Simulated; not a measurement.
# AlGaN2: N on a Ga site

What does a N on a Ga site cost in AlGaN2, and how do its neighbours move? It is set in a cell of 32 host atoms, in the charges +1, 0.

Method: DFT PBE, scalar-relativistic, plane waves, PAW.

3 further runs of the same task are left out: 3 set aside as unsound or not needed.

**1. The system as given**

It takes space group P-4m2 (No. 115, tetragonal). Conventional cell: a = 3.168 Å, b = 3.168 Å, c = 4.463 Å, α = 90.00°, β = 90.00°, γ = 90.00°. Al (site symmetry -4m2) is surrounded by 4 N at 1.91 Å. Around Ga (site symmetry -4m2) lie 4 N at 1.97 Å. N (site symmetry 2mm) has 2 Al at 1.91 Å and 2 Ga at 1.97 Å in its first shell of neighbours.

Structure file:

```xyz
4
Lattice="3.1683 0.0000 0.0000 0.0000 3.1683 0.0000 0.0000 0.0000 4.4631" Properties=species:S:1:pos:R:3 pbc="T T T"
Al    1.5841    1.5841    2.2316
Ga    0.0000    0.0000    0.0000
N     1.5841    0.0000    3.2950
N     0.0000    1.5841    1.1681
```

It goes back to an entry of the Materials Project, which need not be the stable form.

It is the result of an earlier relaxation at this level (volume 11.20 Å³/atom; gap on the mesh: 2.65 eV).

The host's static dielectric tensor, from an earlier linear-response run, has a mean of 9.64.

The perfect supercell (rows -2 0 1; 2 0 1; 0 2 -1 in vectors of this cell) comes from an earlier run at this level (32 atoms, E(σ→0) -40736.8981 eV, gap 4.16 eV on its own mesh).

**2. Making the defect**

The atom at (0.000, 0.000, 0.000) of the supercell is replaced. A small random displacement (spread 0.05 Å) lets the symmetry of the site break. Its neighbours are 4 N at 1.97 Å.

**3. Charge state 0**

input.yaml

```yaml
crystal:
  lattice:
    - [-6.3365469572, 0.0, 4.4631407452]
    - [6.3365469572, 0.0, 4.4631407452]
    - [0.0, 6.3365469572, -4.4631407452]
  atoms:
    - { symbol: Al, position: [0.0, 0.75, 0.25] }
    - { symbol: Al, position: [0.75, 0.5, 0.75] }
    - { symbol: Al, position: [0.25, 0.5, 0.25] }
    - { symbol: Al, position: [0.75, 0.0, 0.25] }
    - { symbol: Al, position: [0.5, 0.75, 0.75] }
    - { symbol: Al, position: [0.0, 0.25, 0.75] }
    - { symbol: Al, position: [0.5, 0.25, 0.25] }
    - { symbol: Al, position: [0.25, 0.0, 0.75] }
    - { symbol: "N", position: [-0.007980029, -0.006568175, -0.0033575445] }
    - { symbol: Ga, position: [0.75, 0.75, 0.5] }
    - { symbol: Ga, position: [0.25, 0.75, 0.0] }
    - { symbol: Ga, position: [0.75, 0.25, 0.0] }
    - { symbol: Ga, position: [0.5, 0.0, 0.5] }
    - { symbol: Ga, position: [0.0, 0.5, 0.5] }
    - { symbol: Ga, position: [0.5, 0.5, 0.0] }
    - { symbol: Ga, position: [0.25, 0.25, 0.5] }
    - { symbol: "N", position: [0.9897972091, 0.7410243488, -0.0016663274] }
    - { symbol: "N", position: [0.7441374583, 0.4941374583, 0.5] }
    - { symbol: "N", position: [0.2441374583, 0.4941374583, 0.0] }
    - { symbol: "N", position: [0.7429909782, 1.0056139078, 0.0034528388] }
    - { symbol: "N", position: [0.4941374583, 0.7441374583, 0.5] }
    - { symbol: "N", position: [0.9941374583, 0.2441374583, 0.5] }
    - { symbol: "N", position: [0.4941374583, 0.2441374583, 0.0] }
    - { symbol: "N", position: [0.2441374583, 0.9941374583, 0.5] }
    - { symbol: "N", position: [0.7558625417, 0.7558625417, 0.25] }
    - { symbol: "N", position: [0.5058625417, 0.5058625417, 0.75] }
    - { symbol: "N", position: [0.0058625417, 0.5058625417, 0.25] }
    - { symbol: "N", position: [0.5058625417, 0.0058625417, 0.25] }
    - { symbol: "N", position: [0.2558625417, 0.7558625417, 0.75] }
    - { symbol: "N", position: [0.7558625417, 0.2558625417, 0.75] }
    - { symbol: "N", position: [0.266438884, 0.2567263326, 0.264187613] }
    - { symbol: "N", position: [0.0201657829, 0.0060444791, 0.7560539916] }
  host:
    lattice:
      - [3.1682734786, 0.0, 0.0]
      - [0.0, 3.1682734786, 0.0]
      - [0.0, 0.0, 4.4631407452]
    atoms:
      - { symbol: Al, position: [0.5, 0.5, 0.5] }
      - { symbol: Ga, position: [0.0, 0.0, 0.0] }
      - { symbol: "N", position: [0.5, 0.0, 0.7382749166] }
      - { symbol: "N", position: [0.0, 0.5, 0.2617250834] }
basis:
  ecutwfc: 420
  xc_grid: 2
kpoints:
  mp_grid: { grid: [2, 2, 2], shift: [0.5, 0.5, 0.5] }
hamiltonian:
  xc: pbe
scf:
  occupations: { method: gaussian, width: 0.01 }
output:
  forces: true
  stress: false
  eigenvalues: true
  charged_corrections:
    defect_position: [0.0, 0.0, 0.0]
    epsilon: [[9.6244, 0.0, 0.0], [0.0, 9.6244, 0.0], [0.0, 0.0, 9.6691]]
  write_density: true
  write_potential: true
  elf: true
  volumetric_format: npy
relax:
  adjacent_minimum: "off"
  f_tol: 0.025
  max_steps: 45
```

The run is started by

```
$ dft run input.yaml --threads 4 --pin off --max-ram 10240MiB --backend cpu --events-out ev --progress --plain --runs-dir out
```

The log of the run (excerpt; [...] marks lines left out):

```text
Warning: RAYON_NUM_THREADS=4 ignored (pool sized by the plan → 4); use --threads N
[...]
Pseudopotentials: kind: paw
Pseudopotential: Al, paw, valence charge 3, recommended cutoff 420 eV (normal), Al.paw
Pseudopotential: N, paw, valence charge 5, recommended cutoff 420 eV (normal), N.paw
Pseudopotential: Ga, paw, valence charge 13, recommended cutoff 420 eV (normal), Ga.paw
Functional definition: PBE
[...]
Crystal: 32 atoms, lattice volume = 358.407 Å³
Basis set: ecut = 420 eV, 6979 PW (Γ), exchange–correlation on 108×108×108 points (8 copies of the dense FFT grid, shifted against one another)
Bands: 132, of which v1, the nominal top of the filled ones, is band 100 counted from 1 (99 counted from 0)
[...]
relax step  13: F+E_penalty+E_count = -37330.40801356 eV  Δ(F+E_penalty+E_count) = -5.509e-2 eV  max|allowed force component| = 1.262e0 eV/Å  Δτ_max = 0.0440 Å  (6 SCF iters, dr2 threshold 1.00e-4 eV, accepted)
[...]
relax step  16: F+E_penalty+E_count = -37330.46511106 eV  Δ(F+E_penalty+E_count) = -3.700e-4 eV  max|allowed force component| = 3.129e-2 eV/Å  Δτ_max = 0.0085 Å  (6 SCF iters, accepted)
[...]
relax step  17: F+E_penalty+E_count = -37330.46526242 eV  Δ(F+E_penalty+E_count) = -1.514e-4 eV  max|allowed force component| = 3.896e-3 eV/Å  Δτ_max = 0.0041 Å  (6 SCF iters, accepted)
SCF converged after 6 iterations
Free energy (F): -37330.465262 eV
[...]
E sigma→0 (E₀):  -37330.465262 eV
Fermi energy:    9.198261 eV
[...]
```

[end of part 1 of 3]

Run times: 5 of the runs behind this needed 3.8 s to 5.4 min of wall time each (median 62 s), on 4 threads of Arm Neoverse N1 or Arm Neoverse V1. For example: PBE single point (32 atoms), 12 s; PBE phonon run, 62 s; PBE relaxation (2 runs, 32 atoms), 4.5 to 5.4 min each. The times give a sense of scale, and aren't a controlled comparison. The machines were shared, and the program was a development build.
